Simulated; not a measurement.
# H₃ (doublet): one geometry, many settings at distance H1–H2 along a hydrogen transfer = 0.858 Å

What do other methods and options give for H₃ (doublet) at this geometry, and how long do they take?

The runs use an electronic-structure code, Gaussian basis; the settings change from run to run.

4 further runs of the same task are left out: 4 that didn't finish.

**1. The system**

The geometry derives from fragments relaxed apart (PBE0/def2-TZVP) and kept rigid, so it is no stationary point. A hydrogen atom is moved between rigid fragments.

3 atoms, charge 0, spin multiplicity 2.

Atoms are counted from 1 here; the program's logs count them from 0.

No contacts short enough for the rule that draws bonds.

**2. CCSD/cc-pVDZ**

The input, in.yaml:

```yaml
crystal:
  periodic: [false, false, false]
  atoms:
    - {symbol: H, position_ang: [0.000000, 0.000000, -0.914667]}
    - {symbol: H, position_ang: [0.000000, 0.000000, -0.056667]}
    - {symbol: H, position_ang: [0.000000, 0.000000, 0.971333]}
basis:
  gaussian: {orbitals: cc-pVDZ}
magnetization: {spin_polarized: false, initial_magnetization: 1}
hamiltonian: {xc: {name: PBE}}
correlation: {method: ccsd, electrons: all}
```

Launch:

```
$ dft run in.yaml --threads 1 --pin off --events-out ev --progress --plain --max-ram 2393MiB
```

The log of the run:

```text
Functional definition: PBE
  name "PBE"
  cite "Perdew, Burke & Ernzerhof, Phys. Rev. Lett. 77, 3865 (1996) doi:10.1103/PhysRevLett.77.3865"
  parent pbe
  parameter kappa = 0.804
  parameter beta = 0.06672455060314922
  exchange = pbe_x(kappa = kappa, mu = beta*pi^2/3)
  correlation = pbe_c(beta = beta)
128 factors; integrals over basis functions are off by at most 1.2e-3 eV
mean field evaluation 1: about -44.7644 eV, gradient 6.4e0 eV
mean field evaluation 2: about -44.7639 eV, gradient 6.4e0 eV
mean field evaluation 4: about -44.9693 eV, gradient 7.3e-1 eV
mean field evaluation 8: about -44.9735 eV, gradient 4.1e-3 eV
mean field -44.97346901 eV, -1.6527445020 hartree, gradient 8.0e-6 eV, S^2 0.750000; 0 other end points of the search recorded, 0 dependent functions left out
mean field evaluation 16: about -43.5107 eV, gradient 2.5e0 eV
reference -43.31911426 eV, -1.5919480863 hartree; 2, 1 occupied and 13, 14 virtual orbitals, 128 factors
second order -1.02622743 eV of doubles, -0.15660670 eV of singles
cycle   1  -1.40455864 eV  change   -2.2e-1 eV  update   3.3e-2
cycle   2  -1.48606511 eV  change   -8.2e-2 eV  update   1.2e-2
cycle   3  -1.48922619 eV  change   -3.2e-3 eV  update   2.8e-3
cycle   4  -1.48999232 eV  change   -7.7e-4 eV  update   9.6e-4
cycle   5  -1.48993425 eV  change    5.8e-5 eV  update   3.3e-4
cycle   6  -1.49002843 eV  change   -9.4e-5 eV  update   9.3e-5
cycle   7  -1.49003172 eV  change   -3.3e-6 eV  update   4.0e-5
cycle   8  -1.49002138 eV  change    1.0e-5 eV  update   8.5e-6
cycle   9  -1.49002417 eV  change   -2.8e-6 eV  update   1.4e-6
Total energy: -44.80913843 eV, -1.6467054647 hartree
```

Run time: 0.27 s. Hardware: 1 thread of Arm Neoverse V1, shared host.

From the report: correlation -1.4900 eV; T1 0.032; largest double amplitude 0.07. The orbitals are Kohn-Sham ones, so correlation energy and T1 don't compare with those on Hartree-Fock orbitals.

**3. CISDTQ/6-31G**

in.yaml, as its differences from that of step 2:

```diff
@@ -7,5 +7,5 @@
 basis:
-  gaussian: {orbitals: cc-pVDZ}
+  gaussian: {orbitals: 6-31G}
 magnetization: {spin_polarized: false, initial_magnetization: 1}
-hamiltonian: {xc: {name: PBE}}
-correlation: {method: ccsd, electrons: all}
+correlation: {active_space: {ras: {orbitals: [1, 1, 4], electrons: 3, max_holes: 4, max_particles: 4}, fixed_orbitals: true}}
+scf: {lower_state_search: off}
```

Same command.

The log of the run:

```text
Functional definition: HF
  name "HF"
  cite "Fock, Z. Phys. 61, 126 (1930) doi:10.1007/BF01340294"
  parent pbe
  exchange = exact_x
  correlation = 0
these checks for a lower state are left out or cut short: stability, starts, cluster_reference, orbital_swaps, neighbouring_geometries, increment
96 factors; integrals over basis functions are off by at most 1.1e-3 eV
mean field evaluation 1: about -43.0441 eV, gradient 5.0e0 eV
mean field evaluation 2: about -43.0437 eV, gradient 5.0e0 eV
mean field evaluation 4: about -43.2346 eV, gradient 7.2e-1 eV
mean field evaluation 8: about -43.2586 eV, gradient 3.5e-6 eV
mean field -43.25855154 eV, -1.5897224475 hartree, gradient 2.9e-6 eV, S^2 0.750000; 0 other end points of the search recorded, 0 dependent functions left out
reference -43.25855154 eV, -1.5897224475 hartree; 2, 1 occupied and 4, 5 virtual orbitals, 96 factors
state -44.28557710 eV, -1.6274649407 hartree
Total energy: -44.28557710 eV, -1.6274649407 hartree
Checks for a lower state left out: stability, starts, cluster_reference, orbital_swaps, neighbouring_geometries, increment
```

It took 0.03 s on 1 thread of Arm Neoverse V1, shared host.

From the report: 90 determinants.

**4. MP2 on ROHF/x2c-TZVPPall**

The input, in.yaml:

```yaml
crystal:
  periodic: [false, false, false]
  atoms:
    - {symbol: H, position_ang: [0.000000, 0.000000, -0.914667]}
    - {symbol: H, position_ang: [0.000000, 0.000000, -0.056667]}
    - {symbol: H, position_ang: [0.000000, 0.000000, 0.971333]}
basis:
  gaussian: {orbitals: x2c-TZVPPall}
magnetization: {spin_polarized: false, initial_magnetization: 1}
correlation: {method: mp2, electrons: outside_noble_gas}
output: {forces: true}
```

Launched as before.

The log of the run:

```text
Functional definition: HF
  name "HF"
  cite "Fock, Z. Phys. 61, 126 (1930) doi:10.1007/BF01340294"
  parent pbe
  exchange = exact_x
  correlation = 0
218 factors; integrals over basis functions are off by at most 9.5e-4 eV
mean field evaluation 1: about -43.2024 eV, gradient 5.3e0 eV
mean field evaluation 2: about -43.2010 eV, gradient 5.3e0 eV
mean field evaluation 4: about -43.4601 eV, gradient 7.5e-1 eV
mean field evaluation 8: about -43.4858 eV, gradient 2.2e-4 eV
mean field -43.48581747 eV, -1.5980743164 hartree, gradient 9.5e-7 eV, S^2 0.750000; 0 other end points of the search recorded, 0 dependent functions left out
mean field evaluation 16: about -43.7032 eV, gradient 7.7e-1 eV
reference -43.48581747 eV, -1.5980743164 hartree; 2, 1 occupied and 40, 41 virtual orbitals, 218 factors
second order -1.15495816 eV of doubles, -0.10205845 eV of singles
the calculation of the forces begins
Total energy: -44.74283408 eV, -1.6442688246 hartree
Relativity: scalar
Atom 0 at     0.000000     0.000000    -0.914667 Å, force     0.000000     0.000000     0.485459 eV/Å
Atom 1 at     0.000000     0.000000    -0.056667 Å, force    -0.000000     0.000000    -0.575154 eV/Å
Atom 2 at     0.000000     0.000000     0.971333 Å, force    -0.000000    -0.000000     0.089695 eV/Å
Dipole moment:     0.000000     0.000000    -0.023682 e Å
```

Wall time 0.15 s (1 thread of Arm Neoverse V1, shared host).

**5. CASSCF(3,9)/def2-mTZVP**

in.yaml, as its differences from that of step 4:

```diff
@@ -7,5 +7,5 @@
 basis:
-  gaussian: {orbitals: x2c-TZVPPall}
+  gaussian: {orbitals: def2-mTZVP}
 magnetization: {spin_polarized: false, initial_magnetization: 1}
-correlation: {method: mp2, electrons: outside_noble_gas}
+correlation: {active_space: {window: {electrons: 3, orbitals: 9}, states: [{multiplicity: 2, weights: [0.5, 1]}]}}
 output: {forces: true}
```

Launched as before.

The log of the run:

```text
Functional definition: HF
  name "HF"
  cite "Fock, Z. Phys. 61, 126 (1930) doi:10.1007/BF01340294"
  parent pbe
  exchange = exact_x
  correlation = 0
145 factors; integrals over basis functions are off by at most 1.3e-7 eV
mean field evaluation 1: about -43.0683 eV, gradient 5.4e0 eV
mean field evaluation 2: about -43.0678 eV, gradient 5.4e0 eV
mean field evaluation 4: about -43.3364 eV, gradient 7.5e-1 eV
mean field evaluation 8: about -43.3635 eV, gradient 2.1e-4 eV
mean field -43.36345372 eV, -1.5935775314 hartree, gradient 7.1e-7 eV, S^2 0.750000; 0 other end points of the search recorded, 0 dependent functions left out
reference -43.36345372 eV, -1.5935775314 hartree; 2, 1 occupied and 7, 8 virtual orbitals, 145 factors
state -44.42699293 eV, -1.6326618765 hartree
state -37.54085844 eV, -1.3796011017 hartree
the calculation of the forces begins
Total energy: -39.83623661 eV, -1.4639546933 hartree
Atom 0 at     0.000000     0.000000    -0.914667 Å, force    -0.000000    -0.000000    -5.050787 eV/Å
Atom 1 at     0.000000     0.000000    -0.056667 Å, force    -0.000000    -0.000000     3.009848 eV/Å
Atom 2 at     0.000000     0.000000     0.971333 Å, force    -0.000000    -0.000000     2.040939 eV/Å
Dipole moment:     0.000000     0.000000     0.004342 e Å
```

It took 0.09 s on 1 thread of Arm Neoverse V1, shared host.

From the report: 324 determinants; active occupations (of the averaged states) 1.56, 1.13, 0.29, 0.01, 0.01, 0.00, 0.00, 0.00, 0.00.

**6. MRCISD+Q(3,3)/6-31++G****

The input, in.yaml:

```yaml
crystal:
  periodic: [false, false, false]
  atoms:
    - {symbol: H, position_ang: [0.000000, 0.000000, -0.914667]}
    - {symbol: H, position_ang: [0.000000, 0.000000, -0.056667]}
    - {symbol: H, position_ang: [0.000000, 0.000000, 0.971333]}
basis:
  gaussian: {orbitals: "6-31++G**"}
magnetization: {spin_polarized: false, initial_magnetization: 1}
correlation: {method: fic_mrcisd_q, electrons: outside_noble_gas, active_space: {window: {electrons: 3, orbitals: 3}, states: [{multiplicity: 2, weights: [0.5, 1, 1]}], root: 1}}
```

Same command.

The log of the run:

```text
Functional definition: HF
  name "HF"
  cite "Fock, Z. Phys. 61, 126 (1930) doi:10.1007/BF01340294"
  parent pbe
  exchange = exact_x
  correlation = 0
251 factors; integrals over basis functions are off by at most 2.1e-7 eV
mean field evaluation 1: about -43.1158 eV, gradient 5.3e0 eV
mean field evaluation 2: about -43.1149 eV, gradient 5.3e0 eV
mean field evaluation 4: about -43.3878 eV, gradient 7.4e-1 eV
mean field evaluation 8: about -43.4126 eV, gradient 6.2e-5 eV
mean field -43.41260019 eV, -1.5953836308 hartree, gradient 1.4e-6 eV, S^2 0.750000; 0 other end points of the search recorded, 0 dependent functions left out
reference -43.41260019 eV, -1.5953836308 hartree; 2, 1 occupied and 16, 17 virtual orbitals, 251 factors
state -43.24362971 eV, -1.5891740804 hartree
state -37.05980382 eV, -1.3619226702 hartree
state -34.84102259 eV, -1.2803839642 hartree
contracted CI cycle   1: correlation 0.00000000 eV, 0.0000000000 hartree, residual 1.02e1 eV
contracted CI cycle   2: correlation -1.43102463 eV, -0.0525891852 hartree, residual 2.03e0 eV
contracted CI cycle   3: correlation -1.49917403 eV, -0.0550936296 hartree, residual 4.65e-1 eV
contracted CI cycle   4: correlation -1.50188773 eV, -0.0551933562 hartree, residual 1.03e-1 eV
contracted CI cycle   5: correlation -1.50202177 eV, -0.0551982818 hartree, residual 1.77e-2 eV
contracted CI cycle   6: correlation -1.50202537 eV, -0.0551984142 hartree, residual 2.85e-3 eV
contracted CI cycle   7: correlation -1.50202547 eV, -0.0551984181 hartree, residual 5.19e-4 eV
state -43.24362971 eV, -1.5891740804 hartree; corrected -44.79923923 eV, -1.6463416756 hartree
contracted CI cycle   1: correlation 0.00000000 eV, 0.0000000000 hartree, residual 7.93e0 eV
contracted CI cycle   2: correlation -0.86956185 eV, -0.0319558087 hartree, residual 1.63e0 eV
contracted CI cycle   3: correlation -0.91639898 eV, -0.0336770412 hartree, residual 4.35e-1 eV
contracted CI cycle   4: correlation -0.92041108 eV, -0.0338244833 hartree, residual 1.53e-1 eV
contracted CI cycle   5: correlation -0.92089399 eV, -0.0338422301 hartree, residual 5.32e-2 eV
contracted CI cycle   6: correlation -0.92095588 eV, -0.0338445045 hartree, residual 1.81e-2 eV
contracted CI cycle   7: correlation -0.92096204 eV, -0.0338447306 hartree, residual 5.24e-3 eV
contracted CI cycle   8: correlation -0.92096254 eV, -0.0338447492 hartree, residual 1.47e-3 eV
contracted CI cycle   9: correlation -0.92096258 eV, -0.0338447506 hartree, residual 4.74e-4 eV
state -37.05980382 eV, -1.3619226702 hartree; corrected -38.00940942 eV, -1.3968200326 hartree
contracted CI cycle   1: correlation 0.00000000 eV, 0.0000000000 hartree, residual 9.43e0 eV
contracted CI cycle   2: correlation -2.04179834 eV, -0.0750347049 hartree, residual 3.37e0 eV
contracted CI cycle   3: correlation -2.34108922 eV, -0.0860334421 hartree, residual 1.23e0 eV
contracted CI cycle   4: correlation -2.37886214 eV, -0.0874215711 hartree, residual 4.29e-1 eV
contracted CI cycle   5: correlation -2.38333660 eV, -0.0875860046 hartree, residual 1.68e-1 eV
contracted CI cycle   6: correlation -2.38407591 eV, -0.0876131736 hartree, residual 5.97e-2 eV
contracted CI cycle   7: correlation -2.38417759 eV, -0.0876169105 hartree, residual 2.43e-2 eV
contracted CI cycle   8: correlation -2.38419641 eV, -0.0876176021 hartree, residual 1.13e-2 eV
contracted CI cycle   9: correlation -2.38420061 eV, -0.0876177563 hartree, residual 5.21e-3 eV
contracted CI cycle  10: correlation -2.38420145 eV, -0.0876177873 hartree, residual 2.18e-3 eV
contracted CI cycle  11: correlation -2.38420156 eV, -0.0876177913 hartree, residual 6.70e-4 eV
contracted CI cycle  12: correlation -2.38420157 eV, -0.0876177916 hartree, residual 1.51e-4 eV
contracted CI cycle  13: correlation -2.38420157 eV, -0.0876177916 hartree, residual 3.28e-5 eV
state -34.84102259 eV, -1.2803839642 hartree; corrected -37.96043421 eV, -1.3950202268 hartree
Total energy: -38.00940942 eV, -1.3968200326 hartree
```

Run time: 0.18 s. Hardware: 1 thread of Arm Neoverse V1, shared host.

From the report: 9 determinants; active occupations (of the averaged states) 1.58, 1.02, 0.40.

**7. HF/cc-pVTZ-DK**

The input, in.yaml:

```yaml
crystal:
  periodic: [false, false, false]
  atoms:
    - {symbol: H, position_ang: [0.000000, 0.000000, -0.914667]}
    - {symbol: H, position_ang: [0.000000, 0.000000, -0.056667]}
    - {symbol: H, position_ang: [0.000000, 0.000000, 0.971333]}
basis:
  gaussian: {orbitals: cc-pVTZ-DK, point_charges: [{charge: -0.50, position_ang: [4.510, 0.129, -0.324]}]}
magnetization: {spin_polarized: true, initial_magnetization: 1}
hamiltonian: {xc: hf}
output: {forces: true, orbitals: {seedname: orbitals}}
```

Launched as before.

The log of the run:

```text
Functional definition: HF
  name "HF"
  cite "Fock, Z. Phys. 61, 126 (1930) doi:10.1007/BF01340294"
  parent pbe
  exchange = exact_x
  correlation = 0
180 factors; their error is unknown
mean field evaluation 1: about -43.2690 eV, gradient 5.6e0 eV
mean field evaluation 2: about -43.6160 eV, gradient 2.5e0 eV
mean field evaluation 4: about -43.7171 eV, gradient 1.5e-1 eV
mean field evaluation 8: about -43.7161 eV, gradient 1.7e-4 eV
mean field -43.71610618 eV, -1.6065372704 hartree, gradient 2.1e-5 eV, S^2 0.781868; 0 other end points of the search recorded, 0 dependent functions left out
the calculation of the forces begins
reference -43.71610618 eV, -1.6065372704 hartree; 2, 1 occupied and 40, 41 virtual orbitals, 180 factors
Total energy: -43.71610618 eV, -1.6065372704 hartree
Relativity: scalar
Atom 0 at     0.000000     0.000000    -0.914667 Å, force     0.006992     0.000200     0.425987 eV/Å
Atom 1 at     0.000000     0.000000    -0.056667 Å, force    -0.007783    -0.000223    -0.973870 eV/Å
Atom 2 at     0.000000     0.000000     0.971333 Å, force     0.003010     0.000086     0.548396 eV/Å
Dipole moment:     0.014491     0.000414    -0.018726 e Å
```

Run time: 0.09 s. Hardware: 1 thread of Arm Neoverse V1, shared host.

From the report: ⟨S²⟩ of the determinant 0.782 (pure doublet: 0.75).

**8. BCCD on ROHF/cc-pVDZ**

The input, in.yaml:

```yaml
crystal:
  periodic: [false, false, false]
  atoms:
    - {symbol: H, position_ang: [0.000000, 0.000000, -0.914667]}
    - {symbol: H, position_ang: [0.000000, 0.000000, -0.056667]}
    - {symbol: H, position_ang: [0.000000, 0.000000, 0.971333]}
basis:
  gaussian: {orbitals: cc-pVDZ, point_charges: [{charge: 0.50, position_ang: [4.771, 0.255, 0.642]}]}
magnetization: {spin_polarized: false, initial_magnetization: 1}
correlation: {method: bccd, electrons: valence}
```

The command is unchanged.

The log of the run:

```text
Functional definition: HF
  name "HF"
  cite "Fock, Z. Phys. 61, 126 (1930) doi:10.1007/BF01340294"
  parent pbe
  exchange = exact_x
  correlation = 0
128 factors; integrals over basis functions are off by at most 1.2e-3 eV
mean field evaluation 1: about -43.1295 eV, gradient 5.2e0 eV
mean field evaluation 2: about -43.1292 eV, gradient 5.2e0 eV
mean field evaluation 4: about -43.3624 eV, gradient 7.1e-1 eV
mean field evaluation 8: about -43.3862 eV, gradient 1.3e-4 eV
mean field evaluation 16: about -43.3867 eV, gradient 3.8e-2 eV
mean field -43.38616409 eV, -1.5944121221 hartree, gradient 6.2e-7 eV, S^2 0.750000; 0 other end points of the search recorded, 0 dependent functions left out
reference -43.38616409 eV, -1.5944121221 hartree; 2, 1 occupied and 13, 14 virtual orbitals, 128 factors
second order -0.97642657 eV of doubles, -0.10149757 eV of singles
cycle   1  -1.32579247 eV  change   -2.4e-1 eV  update   4.0e-2
cycle   2  -1.42123046 eV  change   -9.5e-2 eV  update   1.9e-2
cycle   3  -1.42509214 eV  change   -3.9e-3 eV  update   8.6e-3
cycle   4  -1.42668915 eV  change   -1.6e-3 eV  update   2.7e-3
cycle   5  -1.42567021 eV  change    1.0e-3 eV  update   5.3e-4
cycle   6  -1.42580561 eV  change   -1.4e-4 eV  update   1.3e-4
cycle   7  -1.42573630 eV  change    6.9e-5 eV  update   4.9e-5
cycle   8  -1.42569522 eV  change    4.1e-5 eV  update   1.4e-5
cycle   9  -1.42569712 eV  change   -1.9e-6 eV  update   4.1e-6
cycle  10  -1.42569369 eV  change    3.4e-6 eV  update   1.0e-6
cycle  11  -1.42569376 eV  change   -6.4e-8 eV  update   2.5e-7
Total energy: -44.81185785 eV, -1.6468054012 hartree
```

It took 0.12 s on 1 thread of Arm Neoverse V1, shared host.

From the report: correlation -1.4257 eV; largest double amplitude 0.07.

**9. All runs side by side**

| level | correlated | functions | energy (eV) | time |
| --- | --- | --- | --- | --- |
| CCSD/cc-pVDZ (on PBE orbitals) | all | 15 | -44.8091 | 0.27 s |
| CISDTQ/6-31G | outside noble gas | 6 | -44.2856 | 0.03 s |
| MP2 on ROHF/x2c-TZVPPall | outside noble gas | 42 | -44.7428 | 0.15 s |
| CASSCF(3,9)/def2-mTZVP (mean of several states) |  | 9 | -39.8362 | 0.09 s |
| MRCISD+Q(3,3)/6-31++G** (excited root 1 of an average) | outside noble gas | 18 | -38.0094 | 0.18 s |
| HF/cc-pVTZ-DK (beside a point charge) |  | 42 | -43.7161 | 0.09 s |
| BCCD on ROHF/cc-pVDZ (beside a point charge) | valence | 15 | -44.8119 | 0.12 s |

**10. Summary of results**

```
quantity                                   value
    runs                                       7
quickest                    CISDTQ/6-31G, 0.03 s
 slowest  CCSD/cc-pVDZ (on PBE orbitals), 0.27 s
```

Total energies in different bases, with other cores or another treatment of relativity can't be set against each other. CCSD/cc-pVDZ (on PBE orbitals) took 9 times as long as CISDTQ/6-31G; the jobs differ in more than the method.
